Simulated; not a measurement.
# C₂H₅NSi: one molecule under many settings, part 2 of 2

Gaussian basis; the settings change from run to run. Earlier steps stand in the parts before.

## (6) PBE0/x2c-TZVPPall

This run has the search for lower states set to full.

File in.yaml:

```yaml
crystal:
  periodic: [false, false, false]
  atoms:
    - {symbol: C, position_ang: [-0.084600, 1.279952, -1.107331]}
    - {symbol: C, position_ang: [-0.061912, 0.329866, -0.182827]}
    - {symbol: N, position_ang: [0.782609, -0.054800, 0.864906]}
    - {symbol: Si, position_ang: [-0.474303, -1.209182, 0.675700]}
    - {symbol: H, position_ang: [-0.897321, 1.330073, -1.818695]}
    - {symbol: H, position_ang: [0.696402, 2.031524, -1.172005]}
    - {symbol: H, position_ang: [1.778404, 0.092151, 0.914667]}
    - {symbol: H, position_ang: [-0.200364, -2.512933, 0.027955]}
    - {symbol: H, position_ang: [-1.450314, -1.332952, 1.780431]}
basis:
  gaussian: {orbitals: x2c-TZVPPall}
hamiltonian: {xc: {name: PBE0}}
scf: {lower_state_search: full}
output: {forces: true}
```

Command:

```sh
> dft run in.yaml --threads 2 --pin off --events-out ev --progress --plain --max-ram 4352MiB
```

What it wrote, shortened:

```text
Functional definition: PBE0
  name "PBE0"
  cite "Adamo & Barone, J. Chem. Phys. 110, 6158 (1999) doi:10.1063/1.478522"
  cite "Perdew, Burke & Ernzerhof, Phys. Rev. Lett. 77, 3865 (1996) doi:10.1103/PhysRevLett.77.3865"
  parent pbe
[...]
1112 factors; their error is unknown
[...]
mean field -11533.42323936 eV, -423.8454864115 hartree, gradient 2.7e-5 eV, S^2 0.000000; 0 other end points of the search recorded, 0 dependent functions left out
[...]
reference -11533.42326987 eV, -423.8454875328 hartree; 19, 19 occupied and 186, 186 virtual orbitals, 1112 factors
Total energy: -11533.42326987 eV, -423.8454875328 hartree
Relativity: scalar
Atom 0 at    -0.084600     1.279952    -1.107331 Å, force    -0.000723     0.016599    -0.017549 eV/Å
Atom 1 at    -0.061912     0.329866    -0.182827 Å, force     0.000731     0.001818    -0.004045 eV/Å
Atom 2 at     0.782609    -0.054800     0.864906 Å, force     0.030644     0.000422     0.005856 eV/Å
Atom 3 at    -0.474303    -1.209182     0.675700 Å, force    -0.007244    -0.009331     0.000569 eV/Å
Atom 4 at    -0.897321     1.330073    -1.818695 Å, force     0.017263    -0.000458     0.015880 eV/Å
Atom 5 at     0.696402     2.031524    -1.172005 Å, force    -0.018566    -0.018162     0.002121 eV/Å
Atom 6 at     1.778404     0.092151     0.914667 Å, force    -0.030932    -0.004434    -0.000746 eV/Å
Atom 7 at    -0.200364    -2.512933     0.027955 Å, force    -0.002682     0.013373     0.007835 eV/Å
Atom 8 at    -1.450314    -1.332952     1.780431 Å, force     0.011511     0.000173    -0.009921 eV/Å
Dipole moment:     0.134474    -0.273854     0.125633 e Å
```

Wall time 4.9 s (2 threads of Arm Neoverse V1, shared host); peak memory 0.44 GiB.

Largest force 0.031 eV/Å, dipole 1.58 D.

## (7) RPA/ANO-RCC-VTZP

Set apart from the defaults: charge +1, multiplicity 2, a grid of angular degree 11.

Edit in.yaml of step 6 so:

```diff
@@ -13,5 +13,6 @@
 basis:
-  gaussian: {orbitals: x2c-TZVPPall}
-hamiltonian: {xc: {name: PBE0}}
-scf: {lower_state_search: full}
-output: {forces: true}
+  gaussian: {orbitals: ANO-RCC-VTZP, final_grid: {core_spheres: 5, valence_spheres: 4, degree: 11}}
+total_charge: 1
+magnetization: {spin_polarized: true, initial_magnetization: 1}
+hamiltonian: {xc: {name: HSE06}}
+correlation: {method: rpa}
```

Launched as before.

What it wrote, shortened:

```text
Functional definition: HSE06
  name "HSE06"
  cite "Heyd, Scuseria & Ernzerhof, J. Chem. Phys. 118, 8207 (2003) doi:10.1063/1.1564060"
  cite "Krukau, Vydrov, Izmaylov & Scuseria, J. Chem. Phys. 125, 224106 (2006) doi:10.1063/1.2404663"
  cite "Heyd & Scuseria, J. Chem. Phys. 120, 7274 (2004) doi:10.1063/1.1668634"
  cite "Ernzerhof & Perdew, J. Chem. Phys. 109, 3313 (1998) doi:10.1063/1.476928"
  cite "Perdew, Burke & Ernzerhof, Phys. Rev. Lett. 77, 3865 (1996) doi:10.1103/PhysRevLett.77.3865"
  parent pbe
[...]
  # The whole range is PBE's own exchange, as in plane waves. The composition of these papers is wPBEh.
[...]
1131 factors; integrals over basis functions are off by at most 1.2e-3 eV
111 factors; integrals over basis functions are off by at most 1.1e-6 eV
[...]
mean field -11525.10366511 eV, -423.5397476971 hartree, gradient 7.9e-6 eV, S^2 0.770001; 0 other end points of the search recorded, 0 dependent functions left out
8 core orbitals not correlated: weight in the atoms' cores, before any rotation towards them, 1.000 or more for the frozen orbitals, at most 0.000 for the correlated occupied ones
reference -11494.39409728 eV, -422.4111918949 hartree; 11, 10 occupied and 175, 176 virtual orbitals, 1131 factors
Total energy: -11520.34214543 eV, -423.3647650763 hartree
Relativity: scalar
```

Run time: 17 s. Hardware: 2 threads of Arm Neoverse V1, shared host; peak memory 0.79 GiB.

⟨S²⟩ 0.770.

## (8) LC-wPBE/def2-mTZVP

Set apart from the defaults: atoms shaken by 0.08 Å, high accuracy, the search for lower states set to full.

File in.yaml:

```yaml
crystal:
  periodic: [false, false, false]
  atoms:
    - {symbol: C, position_ang: [-0.078861, 1.194723, -1.029112]}
    - {symbol: C, position_ang: [-0.149601, 0.350599, -0.158841]}
    - {symbol: N, position_ang: [0.736656, -0.059023, 0.785678]}
    - {symbol: Si, position_ang: [-0.452355, -1.263094, 0.606895]}
    - {symbol: H, position_ang: [-0.754467, 1.293961, -1.849662]}
    - {symbol: H, position_ang: [0.730538, 2.133578, -1.152905]}
    - {symbol: H, position_ang: [1.859331, 0.151194, 0.861159]}
    - {symbol: H, position_ang: [-0.232514, -2.405322, 0.092757]}
    - {symbol: H, position_ang: [-1.502856, -1.464920, 1.690902]}
basis:
  gaussian: {orbitals: def2-mTZVP}
hamiltonian: {xc: {name: LC-wPBE}}
accuracy: high
scf: {lower_state_search: full}
```

The command is unchanged.

What it wrote, shortened:

```text
Functional definition: LC-wPBE
  name "LC-wPBE"
  cite "Vydrov & Scuseria, J. Chem. Phys. 125, 234109 (2006) doi:10.1063/1.2409292"
  cite "Heyd & Scuseria, J. Chem. Phys. 120, 7274 (2004) doi:10.1063/1.1668634"
  cite "Ernzerhof & Perdew, J. Chem. Phys. 109, 3313 (1998) doi:10.1063/1.476928"
  cite "Perdew, Burke & Ernzerhof, Phys. Rev. Lett. 77, 3865 (1996) doi:10.1103/PhysRevLett.77.3865"
  parent pbe
[...]
1935 factors; integrals over basis functions are off by at most 3.9e-9 eV
530 factors; integrals over basis functions are off by at most 2.2e-9 eV
[...]
mean field -11515.24503537 eV, -423.1774497365 hartree, gradient 9.4e-8 eV, S^2 0.000000; 0 other end points of the search recorded, 0 dependent functions left out
reference -11515.24503537 eV, -423.1774497365 hartree; 19, 19 occupied and 75, 75 virtual orbitals, 1935 factors
Total energy: -11515.24503537 eV, -423.1774497365 hartree
```

It took 4.4 s on 2 threads of Arm Neoverse V1, shared host; peak memory 0.28 GiB.

## (9) B2PLYP/x2c-TZVPPall

This run has charge -1, multiplicity 2.

File in.yaml:

```yaml
crystal:
  periodic: [false, false, false]
  atoms:
    - {symbol: C, position_ang: [-0.084600, 1.279952, -1.107331]}
    - {symbol: C, position_ang: [-0.061912, 0.329866, -0.182827]}
    - {symbol: N, position_ang: [0.782609, -0.054800, 0.864906]}
    - {symbol: Si, position_ang: [-0.474303, -1.209182, 0.675700]}
    - {symbol: H, position_ang: [-0.897321, 1.330073, -1.818695]}
    - {symbol: H, position_ang: [0.696402, 2.031524, -1.172005]}
    - {symbol: H, position_ang: [1.778404, 0.092151, 0.914667]}
    - {symbol: H, position_ang: [-0.200364, -2.512933, 0.027955]}
    - {symbol: H, position_ang: [-1.450314, -1.332952, 1.780431]}
basis:
  gaussian: {orbitals: x2c-TZVPPall}
total_charge: -1
magnetization: {spin_polarized: true, initial_magnetization: 1}
hamiltonian: {xc: {name: B2PLYP}}
output: {forces: true}
```

The command is unchanged.

What it wrote, shortened:

```text
Functional definition: B2PLYP
  name "B2PLYP"
  cite "Grimme, J. Chem. Phys. 124, 034108 (2006) doi:10.1063/1.2148954"
  cite "Becke, Phys. Rev. A 38, 3098 (1988) doi:10.1103/PhysRevA.38.3098"
  cite "Lee, Yang & Parr, Phys. Rev. B 37, 785 (1988) doi:10.1103/PhysRevB.37.785"
[...]
1205 factors; integrals over basis functions are off by at most 9.2e-4 eV
[...]
mean field -11527.36744733 eV, -423.6229401591 hartree, gradient 9.4e-6 eV, S^2 0.755528; 0 other end points of the search recorded, 0 dependent functions left out
8 core orbitals not correlated: weight in the atoms' cores, before any rotation towards them, 1.000 or more for the frozen orbitals, at most 0.000 for the correlated occupied ones
reference -11527.36761499 eV, -423.6229463203 hartree; 12, 11 occupied and 185, 186 virtual orbitals, 1205 factors
second order -22.31461645 eV of doubles, -0.00000000 eV of singles
[...]
Total energy: -11533.39256143 eV, -423.8443590182 hartree
Relativity: scalar
Atom 0 at    -0.084600     1.279952    -1.107331 Å, force     0.247308     0.621851    -0.601301 eV/Å
Atom 1 at    -0.061912     0.329866    -0.182827 Å, force    -0.159676     0.292447     0.442654 eV/Å
Atom 2 at     0.782609    -0.054800     0.864906 Å, force     0.317219     0.779142    -0.126587 eV/Å
Atom 3 at    -0.474303    -1.209182     0.675700 Å, force    -1.538963    -2.072604     0.212307 eV/Å
Atom 4 at    -0.897321     1.330073    -1.818695 Å, force     0.022274     0.038165     0.014672 eV/Å
Atom 5 at     0.696402     2.031524    -1.172005 Å, force     0.091854     0.077472    -0.109580 eV/Å
Atom 6 at     1.778404     0.092151     0.914667 Å, force     0.804889     0.243495     0.031684 eV/Å
Atom 7 at    -0.200364    -2.512933     0.027955 Å, force     0.127895     0.011498     0.114878 eV/Å
Atom 8 at    -1.450314    -1.332952     1.780431 Å, force     0.087200     0.008534     0.021271 eV/Å
Dipole moment:     0.274938     0.371928    -0.141424 e Å
```

It took 31 s on 2 threads of Arm Neoverse V1, shared host; peak memory 1 GiB.

Largest force 2.590 eV/Å, ⟨S²⟩ 0.756.

## (10) r2SCAN50/def2-mTZVPP

Set apart from the defaults: D4 dispersion, the search for lower states set to light.

Edit in.yaml of step 9 so:

```diff
@@ -13,6 +13,5 @@
 basis:
-  gaussian: {orbitals: x2c-TZVPPall}
-total_charge: -1
-magnetization: {spin_polarized: true, initial_magnetization: 1}
-hamiltonian: {xc: {name: B2PLYP}}
+  gaussian: {orbitals: def2-mTZVPP}
+hamiltonian: {xc: {name: r2SCAN50}, dispersion: d4}
+scf: {lower_state_search: light}
 output: {forces: true}
```

Launched as before.

What it wrote, shortened:

```text
Functional definition: r2SCAN50
  name "r2SCAN50"
  cite "Bursch, Neugebauer, Ehlert & Grimme, J. Chem. Phys. 156, 134105 (2022) doi:10.1063/5.0086040"
  cite "Furness, Kaplan, Ning, Perdew & Sun, J. Phys. Chem. Lett. 11, 8208 (2020) doi:10.1021/acs.jpclett.0c02405"
  cite "Furness, Kaplan, Ning, Perdew & Sun, J. Phys. Chem. Lett. 11, 9248 (2020) doi:10.1021/acs.jpclett.0c03077"
  parent r2scan
[...]
1058 factors; integrals over basis functions are off by at most 1.1e-3 eV
[...]
mean field -11518.54637705 eV, -423.2987718053 hartree, gradient 1.3e-5 eV, S^2 0.000000; 0 other end points of the search recorded, 0 dependent functions left out
[...]
reference -11518.54638359 eV, -423.2987720458 hartree; 19, 19 occupied and 95, 95 virtual orbitals, 1058 factors
Total energy: -11518.60008404 eV, -423.3007455010 hartree
Atom 0 at    -0.084600     1.279952    -1.107331 Å, force     0.043816    -0.213078     0.234109 eV/Å
Atom 1 at    -0.061912     0.329866    -0.182827 Å, force     0.108476     0.214891    -0.147888 eV/Å
Atom 2 at     0.782609    -0.054800     0.864906 Å, force     0.000907     0.028769    -0.215585 eV/Å
Atom 3 at    -0.474303    -1.209182     0.675700 Å, force     0.165072     0.072767     0.038840 eV/Å
Atom 4 at    -0.897321     1.330073    -1.818695 Å, force     0.222395    -0.036974     0.215476 eV/Å
Atom 5 at     0.696402     2.031524    -1.172005 Å, force    -0.221250    -0.227781     0.038419 eV/Å
Atom 6 at     1.778404     0.092151     0.914667 Å, force    -0.431233    -0.095795    -0.066890 eV/Å
Atom 7 at    -0.200364    -2.512933     0.027955 Å, force    -0.047958     0.225973     0.104740 eV/Å
Atom 8 at    -1.450314    -1.332952     1.780431 Å, force     0.159776     0.031228    -0.201221 eV/Å
Dipole moment:     0.115480    -0.312391     0.129745 e Å
```

Run time: 3.8 s. Hardware: 2 threads of Arm Neoverse V1, shared host.

Largest force 0.447 eV/Å, dipole 1.72 D.

## (11) The runs in one table

```tsv
level	charge	multiplicity	geometry	functions	energy (eV)	time
HSE06/def2-TZVP	1	2	relaxed	160	-11506.701	23 s
LC-wPBE/STO-3G	0	1	relaxed, point charge	29	-11391.839	2.2 s
LC-wPBE/STO-3G	0	1	shaken	29	-11374.926	0.85 s
wB97/def2-mTZVPP	0	1	relaxed	114	-11521.463	19 s
PBE0/x2c-TZVPPall	0	1	relaxed	205	-11533.423	4.9 s
RPA/ANO-RCC-VTZP	1	2	relaxed	194	-11520.342	17 s
LC-wPBE/def2-mTZVP	0	1	shaken	94	-11515.245	4.4 s
B2PLYP/x2c-TZVPPall	-1	2	relaxed	205	-11533.393	31 s
r2SCAN50/def2-mTZVPP	0	1	relaxed	114	-11518.600	3.8 s
```

## (12) What came out

What follows sums up all 2 parts.

| quantity | value |
| --- | --- |
| runs | 9 |
| quickest | LC-wPBE/STO-3G, 0.85 s |
| slowest | B2PLYP/x2c-TZVPPall, 31 s |
| spread of total energies, same state and geometry | 14.8 eV |
| dipole, same state and geometry | 1.58 to 1.72 D |

**Reading.** Run time spans a factor of 36, from LC-wPBE/STO-3G to B2PLYP/x2c-TZVPPall. The jobs differ in tasks and options as well as level. Some of these runs are scalar-relativistic and others not, which shifts the totals of all-electron atoms past neon by eV; core potentials, where a basis has them, take the core out of the total altogether. At the PBE0-D4/def2-TZVP geometry and in the same state, runs without warnings or point charges leave forces up to 0.45 eV/Å (r2SCAN50/def2-mTZVPP), against 15.8 eV/Å where the atoms were moved. At that geometry and state the dipole changes by 9 % between the lowest and highest value.
